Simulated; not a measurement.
**CH5GeNO: single points with varied inputs**

How do the results and run time of CH5GeNO respond when the settings are drawn wide?

The runs use an electronic-structure code, Gaussian basis; the settings change from run to run.

## Step 1: The geometry

An earlier PBE0-D4 in a triple-zeta def2 set relaxation fixed the geometry.

9 atoms, charge 0, spin multiplicity 1.

Atoms are counted from 1 here; the program's logs count them from 0.

Bond lengths: N1–C2 1.328 Å, N1–H5 1.004 Å, N1–H6 1.007 Å, C2–O3 1.227 Å, C2–H7 1.099 Å, O3–Ge4 2.136 Å, Ge4–H8 1.591 Å, Ge4–H9 1.591 Å. Angles: C2–N1–H5 120.9°, C2–N1–H6 119.7°, H5–N1–H6 119.4°, N1–C2–O3 122.9°, N1–C2–H7 116.0°, O3–C2–H7 121.1°, C2–O3–Ge4 116.9°, O3–Ge4–H8 88.7°, O3–Ge4–H9 88.7°, H8–Ge4–H9 92.5°.

## Step 2: BHLYP/def2-TZVP

This run has finite nuclei, D3(BJ) with three-body dispersion.

Contents of in.yaml:

```yaml
crystal:
  periodic: [false, false, false]
  atoms:
    - {symbol: N, position_ang: [0.705896, 1.569485, -0.850172]}
    - {symbol: C, position_ang: [0.180091, 0.374694, -0.607612]}
    - {symbol: O, position_ang: [-0.023691, -0.045872, 0.527360]}
    - {symbol: Ge, position_ang: [-0.872501, -1.998932, 0.696769]}
    - {symbol: H, position_ang: [0.859645, 1.883443, -1.791344]}
    - {symbol: H, position_ang: [0.954456, 2.171233, -0.081431]}
    - {symbol: H, position_ang: [-0.067911, -0.229945, -1.490745]}
    - {symbol: H, position_ang: [0.230510, -2.342978, 1.790853]}
    - {symbol: H, position_ang: [-1.878095, -1.427526, 1.789321]}
basis:
  gaussian: {orbitals: def2-TZVP, nuclear_model: gaussian}
hamiltonian: {xc: {name: BHLYP}, dispersion: d3bjatm}
output: {forces: true}
```

On the command line:

```bash
dft run in.yaml --threads 4 --pin off --events-out ev --progress --plain --max-ram 10444MiB
```

The program printed (excerpt; [...] marks lines left out):

```text
Functional definition: BHLYP
  name "BHLYP"
  cite "Becke, J. Chem. Phys. 98, 1372 (1993) doi:10.1063/1.464304"
  cite "Becke, Phys. Rev. A 38, 3098 (1988) doi:10.1103/PhysRevA.38.3098"
  cite "Lee, Yang & Parr, Phys. Rev. B 37, 785 (1988) doi:10.1103/PhysRevB.37.785"
[...]
1247 factors; their error is unknown
[...]
mean field -61171.57112790 eV, -2248.0137753702 hartree, gradient 4.3e-5 eV, S^2 0.000000; 0 other end points of the search recorded, 0 dependent functions left out
[...]
reference -61171.57129594 eV, -2248.0137815455 hartree; 29, 29 occupied and 142, 142 virtual orbitals, 1247 factors
Total energy: -61171.78214459 eV, -2248.0215300906 hartree
Atom 0 at     0.705896     1.569485    -0.850172 Å, force    -0.006826    -0.013917    -0.019788 eV/Å
Atom 1 at     0.180091     0.374694    -0.607612 Å, force    -0.036915    -0.067838     0.448808 eV/Å
Atom 2 at    -0.023691    -0.045872     0.527360 Å, force     0.131116     0.264260    -0.879757 eV/Å
Atom 3 at    -0.872501    -1.998932     0.696769 Å, force     0.007947     0.020979     0.300089 eV/Å
Atom 4 at     0.859645     1.883443    -1.791344 Å, force    -0.058860    -0.118825     0.361786 eV/Å
Atom 5 at     0.954456     2.171233    -0.081431 Å, force    -0.097396    -0.236925    -0.283252 eV/Å
Atom 6 at    -0.067911    -0.229945    -1.490745 Å, force     0.084814     0.207897     0.315511 eV/Å
Atom 7 at     0.230510    -2.342978     1.790853 Å, force    -0.082951     0.002978    -0.121044 eV/Å
Atom 8 at    -1.878095    -1.427526     1.789321 Å, force     0.059071    -0.058609    -0.122354 eV/Å
Dipole moment:     0.523614     1.171696    -0.899069 e Å
```

Run time: 1.4 s. Hardware: 4 threads of Intel Xeon 6975P-C, shared host; peak memory 0.42 GiB.

Largest force 0.928 eV/Å, dipole 7.53 D.

## Step 3: RPBE/cc-pVDZ

This run has coordinates scaled by 1.25, a grid of angular degree 47, high accuracy.

Contents of in.yaml:

```yaml
crystal:
  periodic: [false, false, false]
  atoms:
    - {symbol: N, position_ang: [0.882370, 1.961856, -1.062715]}
    - {symbol: C, position_ang: [0.225114, 0.468367, -0.759515]}
    - {symbol: O, position_ang: [-0.029614, -0.057340, 0.659200]}
    - {symbol: Ge, position_ang: [-1.090626, -2.498665, 0.870961]}
    - {symbol: H, position_ang: [1.074556, 2.354304, -2.239180]}
    - {symbol: H, position_ang: [1.193070, 2.714041, -0.101789]}
    - {symbol: H, position_ang: [-0.084888, -0.287431, -1.863431]}
    - {symbol: H, position_ang: [0.288137, -2.928723, 2.238566]}
    - {symbol: H, position_ang: [-2.347618, -1.784407, 2.236652]}
basis:
  gaussian: {orbitals: cc-pVDZ, final_grid: {core_spheres: 20, valence_spheres: 16, degree: 47}}
hamiltonian: {xc: {name: RPBE}}
accuracy: high
output: {forces: true}
```

Launched as before.

The program printed (excerpt; [...] marks lines left out):

```text
Functional definition: RPBE
  name "RPBE"
  cite "Hammer, Hansen & Nørskov, Phys. Rev. B 59, 7413 (1999) doi:10.1103/PhysRevB.59.7413"
  cite "Perdew, Burke & Ernzerhof, Phys. Rev. Lett. 77, 3865 (1996) doi:10.1103/PhysRevLett.77.3865"
[...]
2100 factors; integrals over basis functions are off by at most 6.5e-9 eV
[...]
mean field -61163.27360033 eV, -2247.7088468563 hartree, gradient 8.8e-8 eV, S^2 0.000000; 1 other end points of the search recorded, 0 dependent functions left out
[...]
reference -61163.27360420 eV, -2247.7088469986 hartree; 29, 29 occupied and 65, 65 virtual orbitals, 2100 factors
Total energy: -61163.27360420 eV, -2247.7088469986 hartree
Atom 0 at     0.882370     1.961856    -1.062715 Å, force    -0.590632    -1.331218     0.468719 eV/Å
Atom 1 at     0.225114     0.468367    -0.759515 Å, force    -0.045736     0.038994     3.551027 eV/Å
Atom 2 at    -0.029614    -0.057340     0.659200 Å, force     1.428588     2.944019    -7.994930 eV/Å
Atom 3 at    -1.090626    -2.498665     0.870961 Å, force     0.365699     0.841683     2.672053 eV/Å
Atom 4 at     1.074556     2.354304    -2.239180 Å, force    -0.797195    -1.637615     4.603037 eV/Å
Atom 5 at     1.193070     2.714041    -0.101789 Å, force    -1.270810    -3.067680    -3.722425 eV/Å
Atom 6 at    -0.084888    -0.287431    -1.863431 Å, force     1.022533     2.475912     3.252934 eV/Å
Atom 7 at     0.288137    -2.928723     2.238566 Å, force    -1.475371     0.483422    -1.415882 eV/Å
Atom 8 at    -2.347618    -1.784407     2.236652 Å, force     1.362923    -0.747517    -1.414534 eV/Å
Dipole moment:     0.458164     1.018715    -1.204948 e Å
```

Run time: 1.7 s. Hardware: 4 threads of Intel Xeon 6975P-C, shared host; peak memory 0.4 GiB.

Largest force 8.639 eV/Å, dipole 7.89 D.

## Step 4: wB97/def2-mTZVPP

Set apart from the defaults: multiplicity 3, a grid of angular degree 11.

Contents of in.yaml:

```yaml
crystal:
  periodic: [false, false, false]
  atoms:
    - {symbol: N, position_ang: [0.705896, 1.569485, -0.850172]}
    - {symbol: C, position_ang: [0.180091, 0.374694, -0.607612]}
    - {symbol: O, position_ang: [-0.023691, -0.045872, 0.527360]}
    - {symbol: Ge, position_ang: [-0.872501, -1.998932, 0.696769]}
    - {symbol: H, position_ang: [0.859645, 1.883443, -1.791344]}
    - {symbol: H, position_ang: [0.954456, 2.171233, -0.081431]}
    - {symbol: H, position_ang: [-0.067911, -0.229945, -1.490745]}
    - {symbol: H, position_ang: [0.230510, -2.342978, 1.790853]}
    - {symbol: H, position_ang: [-1.878095, -1.427526, 1.789321]}
basis:
  gaussian: {orbitals: def2-mTZVPP, final_grid: {core_spheres: 5, valence_spheres: 4, degree: 11}}
magnetization: {spin_polarized: true, initial_magnetization: 2}
hamiltonian: {xc: {name: wB97}}
output: {forces: true}
```

Launched as before.

The program printed (excerpt; [...] marks lines left out):

```text
Functional definition: wB97
  name "wB97"
  cite "Chai & Head-Gordon, J. Chem. Phys. 128, 084106 (2008) doi:10.1063/1.2834918"
  cite "Becke, J. Chem. Phys. 107, 8554 (1997) doi:10.1063/1.475007"
[...]
  # The coefficients of nought are those of the uniform gas.
[...]
      + integral(e_c_pw_opposite_spin*poly(b97_u_opposite, 1, cos1, cos2, cos3, cos4))
1122 factors; their error is unknown
418 factors; integrals over basis functions are off by at most 1.9e-5 eV
[...]
mean field -61174.52770718 eV, -2248.1224276548 hartree, gradient 6.4e-5 eV, S^2 2.003475; 2 other end points of the search recorded, 0 dependent functions left out
[...]
reference -61174.52770183 eV, -2248.1224274582 hartree; 30, 28 occupied and 98, 100 virtual orbitals, 1122 factors
Total energy: -61174.52770183 eV, -2248.1224274582 hartree
Atom 0 at     0.705896     1.569485    -0.850172 Å, force     0.155693     0.349050    -0.206128 eV/Å
Atom 1 at     0.180091     0.374694    -0.607612 Å, force    -0.019616    -0.020960     0.444404 eV/Å
Atom 2 at    -0.023691    -0.045872     0.527360 Å, force     0.890844     2.035950    -0.351307 eV/Å
Atom 3 at    -0.872501    -1.998932     0.696769 Å, force    -1.003567    -2.309389     2.652252 eV/Å
Atom 4 at     0.859645     1.883443    -1.791344 Å, force     0.033711     0.075388    -0.102567 eV/Å
Atom 5 at     0.954456     2.171233    -0.081431 Å, force     0.020914     0.047813     0.004775 eV/Å
Atom 6 at    -0.067911    -0.229945    -1.490745 Å, force    -0.015125    -0.036155    -0.081077 eV/Å
Atom 7 at     0.230510    -2.342978     1.790853 Å, force     0.193842    -0.171435    -1.178615 eV/Å
Atom 8 at    -1.878095    -1.427526     1.789321 Å, force    -0.256696     0.029739    -1.181736 eV/Å
Dipole moment:     0.539848     1.210078    -0.901258 e Å
```

Run time: 2.3 s. Hardware: 4 threads of Intel Xeon 6975P-C, shared host; peak memory 0.4 GiB.

Largest force 3.657 eV/Å, dipole 7.70 D, ⟨S²⟩ 2.003.

## Step 5: SPW92/x2c-TZVPPall

This run has atoms shaken by 0.03 Å, density fitting with cc-pVTZ-jkfit, a grid of angular degree 47.

Contents of in.yaml:

```yaml
crystal:
  periodic: [false, false, false]
  atoms:
    - {symbol: N, position_ang: [0.699649, 1.526619, -0.842144]}
    - {symbol: C, position_ang: [0.157225, 0.360757, -0.579988]}
    - {symbol: O, position_ang: [-0.043221, -0.028720, 0.530779]}
    - {symbol: Ge, position_ang: [-0.821419, -2.040302, 0.668593]}
    - {symbol: H, position_ang: [0.825965, 1.848844, -1.766123]}
    - {symbol: H, position_ang: [0.906856, 2.222442, -0.085493]}
    - {symbol: H, position_ang: [-0.081864, -0.236797, -1.494057]}
    - {symbol: H, position_ang: [0.238208, -2.305266, 1.769751]}
    - {symbol: H, position_ang: [-1.876153, -1.418678, 1.742090]}
basis:
  gaussian: {orbitals: x2c-TZVPPall, fitting: {mean_field: cc-pVTZ-jkfit}, final_grid: {core_spheres: 20, valence_spheres: 16, degree: 47}}
hamiltonian: {xc: {name: SPW92}}
```

Same command.

The program printed:

```text
Functional definition: SPW92
  name "SPW92"
  cite "Dirac, Proc. Camb. Phil. Soc. 26, 376 (1930) doi:10.1017/S0305004100016108"
  cite "Slater, Phys. Rev. 81, 385 (1951) doi:10.1103/PhysRev.81.385"
  cite "Perdew & Wang, Phys. Rev. B 45, 13244 (1992) doi:10.1103/PhysRevB.45.13244"
  exchange = slater_x
  correlation = pw_c
594 factors; integrals over basis functions are off by at most 7.2e-1 eV
mean field evaluation 1: about -61635.0001 eV, gradient 7.3e1 eV
mean field evaluation 2: about -61609.4179 eV, gradient 1.3e2 eV
mean field evaluation 4: about -61643.8028 eV, gradient 1.6e1 eV
mean field evaluation 8: about -61644.2856 eV, gradient 3.1e-1 eV
mean field evaluation 16: about -61644.2857 eV, gradient 6.2e-5 eV
mean field -61644.28572692 eV, -2265.3857164666 hartree, gradient 6.2e-5 eV, S^2 0.000000; 0 other end points of the search recorded, 0 dependent functions left out
reference -61644.28576447 eV, -2265.3857178465 hartree; 29, 29 occupied and 182, 182 virtual orbitals, 594 factors
Total energy: -61644.28576447 eV, -2265.3857178465 hartree
Relativity: scalar
```

Wall time 0.9 s (4 threads of Intel Xeon 6975P-C, shared host); peak memory 0.4 GiB.

## Step 6: MP2/pcseg-2

Set apart from the defaults: charge -1, multiplicity 2, restricted open-shell orbitals, density fitting with cc-pVTZ-jkfit.

Contents of in.yaml:

```yaml
crystal:
  periodic: [false, false, false]
  atoms:
    - {symbol: N, position_ang: [0.705896, 1.569485, -0.850172]}
    - {symbol: C, position_ang: [0.180091, 0.374694, -0.607612]}
    - {symbol: O, position_ang: [-0.023691, -0.045872, 0.527360]}
    - {symbol: Ge, position_ang: [-0.872501, -1.998932, 0.696769]}
    - {symbol: H, position_ang: [0.859645, 1.883443, -1.791344]}
    - {symbol: H, position_ang: [0.954456, 2.171233, -0.081431]}
    - {symbol: H, position_ang: [-0.067911, -0.229945, -1.490745]}
    - {symbol: H, position_ang: [0.230510, -2.342978, 1.790853]}
    - {symbol: H, position_ang: [-1.878095, -1.427526, 1.789321]}
basis:
  gaussian: {orbitals: pcseg-2, fitting: {mean_field: cc-pVTZ-jkfit}}
total_charge: -1
magnetization: {spin_polarized: false, initial_magnetization: 1}
hamiltonian: {xc: {name: HF}}
correlation: {method: mp2}
output: {forces: true}
```

Same command.

The program printed (excerpt; [...] marks lines left out):

```text
Functional definition: HF
  name "HF"
  cite "Fock, Z. Phys. 61, 126 (1930) doi:10.1007/BF01340294"
  parent pbe
[...]
594 factors; integrals over basis functions are off by at most 8.0e-1 eV
[...]
mean field -61101.90634429 eV, -2245.4536417931 hartree, gradient 4.1e-6 eV, S^2 0.750000; 10 other end points of the search recorded, 0 dependent functions left out
[...]
12 core orbitals not correlated: weight in the atoms' cores, before any rotation towards them, 1.000 or more for the frozen orbitals, at most 0.000 for the correlated occupied ones
reference -61101.90634429 eV, -2245.4536417931 hartree; 18, 17 occupied and 173, 174 virtual orbitals, 594 factors
second order -21.52914014 eV of doubles, -0.00564160 eV of singles
[...]
Total energy: -61123.44112603 eV, -2246.2450304253 hartree
Atom 0 at     0.705896     1.569485    -0.850172 Å, force    -0.707123    -1.572501     1.130492 eV/Å
Atom 1 at     0.180091     0.374694    -0.607612 Å, force     0.669150     1.446028    -2.074936 eV/Å
Atom 2 at    -0.023691    -0.045872     0.527360 Å, force    -0.813129    -1.779858     2.067376 eV/Å
Atom 3 at    -0.872501    -1.998932     0.696769 Å, force     0.328204     0.751384     0.274544 eV/Å
Atom 4 at     0.859645     1.883443    -1.791344 Å, force     0.294647     0.612306    -1.585584 eV/Å
Atom 5 at     0.954456     2.171233    -0.081431 Å, force     0.138979     0.325019     0.189022 eV/Å
Atom 6 at    -0.067911    -0.229945    -1.490745 Å, force     0.141477     0.334825     0.260905 eV/Å
Atom 7 at     0.230510    -2.342978     1.790853 Å, force    -0.142079    -0.009497    -0.131079 eV/Å
Atom 8 at    -1.878095    -1.427526     1.789321 Å, force     0.089874    -0.107706    -0.130740 eV/Å
Dipole moment:    -0.557989    -1.247732     0.769288 e Å
```

Run time: 13 s. Hardware: 4 threads of Intel Xeon 6975P-C, shared host; peak memory 0.79 GiB.

Largest force 2.847 eV/Å.

(Part 1 of 2 ends here.)
